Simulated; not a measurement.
**BaTiO3: a test of stability by relaxation**

This session takes BaTiO3 and sets out to disturb the structure and relax it again and break the symmetry and see whether a relaxation comes back.

Computed with an electronic-structure code (DFT r2SCAN, scalar-relativistic, plane waves, PAW, unless a step's input says otherwise).

1 further run of the same task is left out (set aside as unsound or not needed).

### Step 1. The system as given

It takes space group Pm-3m (No. 221, cubic). The conventional cell has a = 3.994 Å, b = 3.994 Å, c = 3.994 Å, α = 90.00°, β = 90.00°, γ = 90.00°. Around Ba (site symmetry m-3m) lie 12 O at 2.82 Å. Ti (site symmetry m-3m) is surrounded by 6 O at 2.00 Å. O (site symmetry 4/mmm) has 2 Ti at 2.00 Å and 4 Ba at 2.82 Å as nearest neighbours.

Structure file:

```cif
data_structure
_symmetry_space_group_name_H-M 'P 1'
_symmetry_Int_Tables_number 1
_cell_length_a 3.9940
_cell_length_b 3.9940
_cell_length_c 3.9941
_cell_angle_alpha 90.000
_cell_angle_beta 90.000
_cell_angle_gamma 90.000
_cell_volume 63.71
loop_
_atom_site_label
_atom_site_type_symbol
_atom_site_fract_x
_atom_site_fract_y
_atom_site_fract_z
_atom_site_occupancy
Ba1 Ba 0.00000 0.00000 0.00000 1
Ti1 Ti 0.50000 0.50000 0.50000 1
O1 O 0.50000 0.50000 0.00000 1
O2 O 0.50000 0.00000 0.50000 1
O3 O 0.00000 0.50000 0.50000 1
```

This cell was relaxed beforehand with the same method: volume 12.74 Å³/atom, gap on the mesh 2.17 eV.

### Step 2. The reference: the undisturbed cell on the scan's mesh

input.yaml reads:

```yaml
crystal:
  lattice:
    - [3.9939696151, 0.0, 0.0]
    - [0.0, 3.9939696151, 0.0]
    - [0.0, 0.0, 3.994103846]
  atoms:
    - { symbol: Ba, position: [0.0, 0.0, 0.0] }
    - { symbol: Ti, position: [0.5, 0.5, 0.5] }
    - { symbol: O, position: [0.5, 0.5, 0.0] }
    - { symbol: O, position: [0.5, 0.0, 0.5] }
    - { symbol: O, position: [0.0, 0.5, 0.5] }
basis:
  ecutwfc: 500
kpoints:
  mp_grid: { grid: [6, 6, 6] }
hamiltonian:
  xc: r2scan
scf:
  occupations: { method: gaussian, width: 0.05 }
output:
  forces: true
  stress: true
  eigenvalues: true
  write_density: true
  write_potential: true
  elf: true
  volumetric_format: npy
```

Launch:

```sh
$ dft run input.yaml --threads 2 --pin off --max-ram 5120MiB --backend cpu --events-out ev --progress --plain --runs-dir out
```

Standard output, cut to the lines that bear on the results:

```text
Warning: 32 symmetry operations that the atoms keep within the bar at which the run's group was sought (crystal.symmetry.tolerance 1.0e-5, or twice it) were not taken beside the 16 unitary ones that the detection took (of a slab, those that keep its plane). If the more symmetric cell is [...]
Warning: RAYON_NUM_THREADS=2 ignored (pool sized by the plan → 2); use --threads N
[...]
Pseudopotentials: kind: paw
Pseudopotential: Ba, paw, valence charge 10, recommended cutoff 500 eV (meta_gga), Ba.paw
Pseudopotential: Ti, paw, valence charge 12, recommended cutoff 500 eV (meta_gga), Ti.paw
Pseudopotential: O, paw, valence charge 6, recommended cutoff 500 eV (meta_gga), O.paw
Functional definition: r2SCAN
[...]
Crystal: 5 atoms, lattice volume = 63.713 Å³
[...]
SCF iter   8: F=-10183.793299 eV  HF=-10183.793299 eV  |F-HF|=4.71e-8  |Δ(HF+E_count)|=   6.31e-9  Δρ=8.97e-6  dr2=5.65e-8  dr2_τ=4.69e-9  ethr=2.50e-10  ⟨swp⟩=12.8  Hψ=6896  notcnv=0
[...]
SCF converged after 8 iterations
Free energy (F): -10183.793299 eV
[...]
E sigma→0 (E₀):  -10183.793299 eV
Fermi energy:    11.168386 eV
[...]
--- Forces (eV/Å), atoms counted from 1 ---
  atom   1  Ba    -0.00000000     0.00000000     0.00000000
  atom   2  Ti     0.00000000    -0.00000000    -0.00000000
  atom   3  O      0.00000000    -0.00000000    -0.00000000
  atom   4  O      0.00000000    -0.00000000    -0.00000000
  atom   5  O      0.00000000    -0.00000000     0.00000000
[...]
--- Stress (GPa, compression-positive) ---
        0.006801       0.000000       0.000000
        0.000000       0.006801       0.000000
        0.000000       0.000000      -0.000195
  P = ⅓ Tr σ = 0.0045 GPa (0.045 kbar)
--- Band table (eV; the first three rows and the last of 40) ---
[... band rows left out ...]
[...]
```

Wall time 24 s (2 threads of AMD EPYC (Zen 3), shared host); peak memory 0.53 GiB.

Density in a lattice plane of the grid's cell (edges 3.99 and 3.99 Å, at 0.500 of the third edge), which holds Ti and O.

Ten even steps from '0' (0.04 e/Å³) to '9' (9.95 e/Å³):
```
000000001246664210000000
000000000123432100000000
000000000011211000000000
000000000000000000000000
000000000000000000000000
000000000000100000000000
111000000123332100000011
432100001246764210000123
664210002478987420001246
765310012589998521001356
664210002478987420001246
432100001246764210000123
111000000123332100000011
000000000000100000000000
000000000000000000000000
000000000000000000000000
000000000011211000000000
000000000123432100000000
000000001246664210000000
000000001356765310000000
```
Columns run along the first of these edges and rows up along the second, over one cell in 24 and 20 even steps from the bottom left corner. Atoms in the plane (fractional): Ti at (0.50, 0.50), O at (0.50, 0.00), O at (0.00, 0.50).

ELF in the same plane.

Ten even steps from ' ' (0.00) to '@' (0.83):
```
        ..--**%%@@@@%%**++**%%@@@@%%**--..      
        ..::++%%@@@@@@@@%%@@@@@@@@%%++::..      
          ..--**%%@@@@@@@@@@@@@@%%**--..        
----::..    ..--++**##########**++--..    ..::--
####**==::..  ......::::::::::......  ..::==**##
@@@@%%##++--..    ..::--==--::..    ..--++##%%@@
@@@@@@@@##++....::==**##%%##**==::....++##@@@@@@
%%@@@@@@%%**..::==######**######==::..**%%@@@@@@
++**%%@@@@**::--**##++::..::++##**--::**@@@@%%**
::==##@@@@**::--**##==      ==##**--::**@@@@##==
++**%%@@@@**::--**##++::..::++##**--::**@@@@%%**
%%@@@@@@%%**..::==######**######==::..**%%@@@@@@
@@@@@@@@##++....::==**##%%##**==::....++##@@@@@@
@@@@%%##++--..    ..::--==--::..    ..--++##%%@@
####**==::..  ......::::::::::......  ..::==**##
----::..    ..--++**##########**++--..    ..::--
          ..--**%%@@@@@@@@@@@@@@%%**--..        
        ..::++%%@@@@@@@@%%@@@@@@@@%%++::..      
        ..--**%%@@@@%%**++**%%@@@@%%**--..      
        ..==##@@@@@@##==::==##@@@@@@##==..      
```
Columns run along the first of these edges and rows up along the second, over one cell in 24 and 20 even steps from the bottom left corner. Atoms in the plane (fractional): Ti at (0.50, 0.50), O at (0.50, 0.00), O at (0.00, 0.50).

Both are smooth fields of the valence electrons: close to the nuclei they are not physical.

Outside the cores ELF peaks at 0.83 in the shell around O, 0.6 Å from O.

The reference gives a free energy of -10183.7933 eV, pressure 0.00 GPa, largest force 0.000 eV/Å and gap on the mesh 2.17 eV.

### Step 3. Breaking the symmetry

All Ba atoms moved 0.1 Å in one direction. Displacements in the unstrained cell, with the mean shift removed:

```
atom  ux (Å)  uy (Å)  uz (Å)
 Ba1  -0.068   0.006  -0.042
 Ti2   0.017  -0.002   0.011
  O3   0.017  -0.002   0.011
  O4   0.017  -0.002   0.011
  O5   0.017  -0.002   0.011
```

### Step 4. The disturbed cell, one point

input.yaml reads:

```yaml
crystal:
  lattice:
    - [3.9939696151, 0.0, 0.0]
    - [0.0, 3.9939696151, 0.0]
    - [0.0, 0.0, 3.994103846]
  atoms:
    - { symbol: Ba, position: [-0.0169414905, 0.0015952857, -0.0105660906] }
    - { symbol: Ti, position: [0.5042353726, 0.4996011786, 0.5026415226] }
    - { symbol: O, position: [0.5042353726, 0.4996011786, 0.0026415226] }
    - { symbol: O, position: [0.5042353726, -0.0003988214, 0.5026415226] }
    - { symbol: O, position: [0.0042353726, 0.4996011786, 0.5026415226] }
basis:
  ecutwfc: 500
kpoints:
  mp_grid: { grid: [6, 6, 6] }
hamiltonian:
  xc: r2scan
scf:
  occupations: { method: gaussian, width: 0.05 }
output:
  forces: true
  stress: true
  eigenvalues: true
```

Launch:

```sh
$ dft run input.yaml --threads 2 --pin off --max-ram 5120MiB --backend cpu --events-out ev --progress --plain --runs-dir out
```

Standard output, cut to the lines that bear on the results:

```text
Warning: RAYON_NUM_THREADS=2 ignored (pool sized by the plan → 2); use --threads N
[...]
[... 5 set-up lines as earlier in the session ...]
[...]
Crystal: 5 atoms, lattice volume = 63.713 Å³
[...]
  atom   2  Ti    -0.30873574     0.02939062    -0.19389136
  atom   3  O     -0.07396024     0.00748847    -0.07355544
  atom   4  O     -0.07688317     0.01111231    -0.05009514
  atom   5  O     -0.11772849     0.00703760    -0.04528734
[...]
--- Stress (GPa, compression-positive) ---
        0.255409      -0.040990       0.272315
       -0.040990       0.363299      -0.025435
        0.272315      -0.025435       0.315248
  P = ⅓ Tr σ = 0.3113 GPa (3.113 kbar)
--- Band table (eV; the first three rows and the last of 112) ---
[... band rows left out ...]
[...]
```

Wall time 76 s (2 threads of AMD EPYC (Zen 3), shared host); peak memory 0.56 GiB.

(Part 1 of 3 ends here.)
